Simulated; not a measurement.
# Molecular dynamics of Li7H6Br2O6, charge -1

Input:

```yaml
accuracy: low
crystal:
  lattice:
    - [5.5961, 0.0, 0.0]
    - [0.0, 7.807869, 0.0]
    - [-0.469348, 0.0, 6.674448]
  atoms:
    - { symbol: Li, position: [0.82011657, 0.72586445, 0.06666829] }
    - { symbol: Li, position: [0.44936987, 0.33977511, 0.6727161] }
    - { symbol: Li, position: [0.5852269, 0.00811932, 0.8701417] }
    - { symbol: Li, position: [0.57562904, 0.71463458, 0.33948973] }
    - { symbol: Li, position: [0.34396465, 0.96532107, 0.13906608] }
    - { symbol: Li, position: [0.29322213, 0.53196193, 0.08222687] }
    - { symbol: Li, position: [0.03255516, 0.24405639, 0.86385468] }
    - { symbol: H, position: [0.72628717, 0.45630761, 0.1644904] }
    - { symbol: H, position: [0.63521539, 0.03792883, 0.20955723] }
    - { symbol: H, position: [0.7484228, 0.17887918, 0.61620345] }
    - { symbol: H, position: [0.12625282, 0.81362158, 0.30508849] }
    - { symbol: H, position: [0.19246975, 0.9366823, 0.81273504] }
    - { symbol: H, position: [0.13405852, 0.51709619, 0.75856478] }
    - { symbol: Br, position: [0.82700749, 0.74312465, 0.68763008] }
    - { symbol: Br, position: [0.15609765, 0.24570898, 0.29959948] }
    - { symbol: O, position: [0.65312786, 0.9237134, 0.16136653] }
    - { symbol: O, position: [0.64802004, 0.5687632, 0.15966461] }
    - { symbol: O, position: [0.71121338, 0.21254551, 0.7571136] }
    - { symbol: O, position: [0.17676437, 0.75204353, 0.19176732] }
    - { symbol: O, position: [0.22845815, 0.42627825, 0.82818724] }
    - { symbol: O, position: [0.29384695, 0.03026673, 0.8770012] }
total_charge: -1
basis:
  ecutwfc: 420.0
kpoints:
  mp_grid: { grid: [2, 1, 1] }
hamiltonian:
  xc: pbe
scf:
  occupations: { method: fermi_dirac, width: 0.05 }
  lower_state_search: "off"
md:
  timestep: 0.75
  n_steps: 400
  ensemble: nvt_langevin
  temperature: 1170.0
  initial_velocities: maxwell_boltzmann
  seed: 694562
  friction: 0.01
```

Run as:

```bash
$ dft run input.yaml --threads 1 --pin off --max-ram 3072MiB --backend cpu --events-out ev --progress --plain --runs-dir out
```

It goes on from the last frame of an earlier run, with new velocities.

Output, in part (step lines):

```
md step     0: t =     0.00 fs  T =  1114.3 K  F+E_penalty+E_count = -10512.85251350 eV  E_kin = 3.024684 eV  (10 SCF iters)
md step     1: t =     0.75 fs  T =  1036.3 K  F+E_penalty+E_count = -10512.67172843 eV  E_kin = 2.812971 eV  (9 SCF iters)
md step     2: t =     1.50 fs  T =   915.7 K  F+E_penalty+E_count = -10512.38321670 eV  E_kin = 2.485689 eV  (8 SCF iters)
md step     3: t =     2.25 fs  T =   953.8 K  F+E_penalty+E_count = -10512.33400247 eV  E_kin = 2.589070 eV  (8 SCF iters)
md step     4: t =     3.00 fs  T =  1013.9 K  F+E_penalty+E_count = -10512.57784100 eV  E_kin = 2.752078 eV  (8 SCF iters)
md step     5: t =     3.75 fs  T =  1010.2 K  F+E_penalty+E_count = -10512.74975003 eV  E_kin = 2.742215 eV  (7 SCF iters)
md step     6: t =     4.50 fs  T =   996.1 K  F+E_penalty+E_count = -10512.69436348 eV  E_kin = 2.703924 eV  (7 SCF iters)
md step     7: t =     5.25 fs  T =   942.3 K  F+E_penalty+E_count = -10512.50693090 eV  E_kin = 2.557902 eV  (7 SCF iters)
[... lines left out ...]
md step   400: t =   300.00 fs  T =   990.0 K  F+E_penalty+E_count = -10510.48513096 eV  E_kin = 2.687439 eV  (8 SCF iters)
```

The steps, from the saved trajectory:

```json
{"time (fs)": "0.0", "T (K)": "1114", "potential energy less start (eV)": "0.000"}
{"time (fs)": "9.8", "T (K)": "1049", "potential energy less start (eV)": "0.111"}
{"time (fs)": "19.5", "T (K)": "1102", "potential energy less start (eV)": "0.352"}
{"time (fs)": "29.2", "T (K)": "1421", "potential energy less start (eV)": "0.358"}
{"time (fs)": "39.0", "T (K)": "1259", "potential energy less start (eV)": "0.866"}
{"time (fs)": "48.8", "T (K)": "1068", "potential energy less start (eV)": "1.771"}
{"time (fs)": "58.5", "T (K)": "951", "potential energy less start (eV)": "2.217"}
{"time (fs)": "68.2", "T (K)": "1284", "potential energy less start (eV)": "1.750"}
{"time (fs)": "78.0", "T (K)": "1625", "potential energy less start (eV)": "0.843"}
{"time (fs)": "87.8", "T (K)": "1432", "potential energy less start (eV)": "0.719"}
{"time (fs)": "97.5", "T (K)": "1099", "potential energy less start (eV)": "1.646"}
{"time (fs)": "107.2", "T (K)": "1062", "potential energy less start (eV)": "1.765"}
{"time (fs)": "117.0", "T (K)": "1247", "potential energy less start (eV)": "1.047"}
{"time (fs)": "126.8", "T (K)": "1240", "potential energy less start (eV)": "0.744"}
{"time (fs)": "136.5", "T (K)": "1288", "potential energy less start (eV)": "0.816"}
{"time (fs)": "146.2", "T (K)": "1101", "potential energy less start (eV)": "1.241"}
{"time (fs)": "156.0", "T (K)": "1151", "potential energy less start (eV)": "1.254"}
{"time (fs)": "165.8", "T (K)": "925", "potential energy less start (eV)": "1.473"}
{"time (fs)": "175.5", "T (K)": "1078", "potential energy less start (eV)": "1.161"}
{"time (fs)": "185.2", "T (K)": "1014", "potential energy less start (eV)": "1.170"}
{"time (fs)": "195.0", "T (K)": "907", "potential energy less start (eV)": "1.282"}
{"time (fs)": "204.8", "T (K)": "1053", "potential energy less start (eV)": "0.876"}
{"time (fs)": "214.5", "T (K)": "969", "potential energy less start (eV)": "1.113"}
{"time (fs)": "224.2", "T (K)": "1132", "potential energy less start (eV)": "1.184"}
{"time (fs)": "234.0", "T (K)": "1030", "potential energy less start (eV)": "1.528"}
{"time (fs)": "243.8", "T (K)": "1314", "potential energy less start (eV)": "0.981"}
{"time (fs)": "253.5", "T (K)": "1296", "potential energy less start (eV)": "1.096"}
{"time (fs)": "263.2", "T (K)": "1167", "potential energy less start (eV)": "1.560"}
{"time (fs)": "273.0", "T (K)": "1429", "potential energy less start (eV)": "1.469"}
{"time (fs)": "282.8", "T (K)": "1006", "potential energy less start (eV)": "2.641"}
{"time (fs)": "292.5", "T (K)": "1107", "potential energy less start (eV)": "2.333"}
```

The run went to its last step. A run of 0.3 ps of so small a system gives no equilibrium averages. Limits of this set-up: coarse k mesh, low accuracy level, charged cell in a uniform background, uncorrected.

Mean squared displacements from the first frame to the last, about the centre of mass: Li 0.40 Å², H 1.02 Å², Br 0.43 Å², O 0.43 Å².

Last frame:

```xyz
21
Lattice="5.5961 0.0000 0.0000 0.0000 7.8079 0.0000 -0.4693 0.0000 6.6744" Properties=species:S:1:pos:R:3
Li 4.720 5.436 -0.209
Li 2.941 2.605 4.500
Li 3.396 0.050 5.264
Li 3.287 6.124 1.692
Li 2.283 8.139 0.362
Li 2.276 4.438 0.027
Li 0.026 1.766 5.539
H 4.452 3.293 1.187
H 4.968 -0.706 0.622
H 4.453 1.461 3.168
H 1.187 6.055 1.911
H 1.052 7.281 5.281
H 1.252 4.175 4.101
Br 3.491 5.868 3.700
Br 0.818 1.670 1.402
O 4.085 7.104 0.195
O 3.938 4.292 1.272
O 4.380 1.624 4.128
O 1.445 6.142 0.957
O 1.450 3.651 4.949
O 1.283 0.387 5.366
```

Time of the run: 11 min on 1 thread of Arm Neoverse V2, with other jobs on the host, peak memory 0.55 GiB.
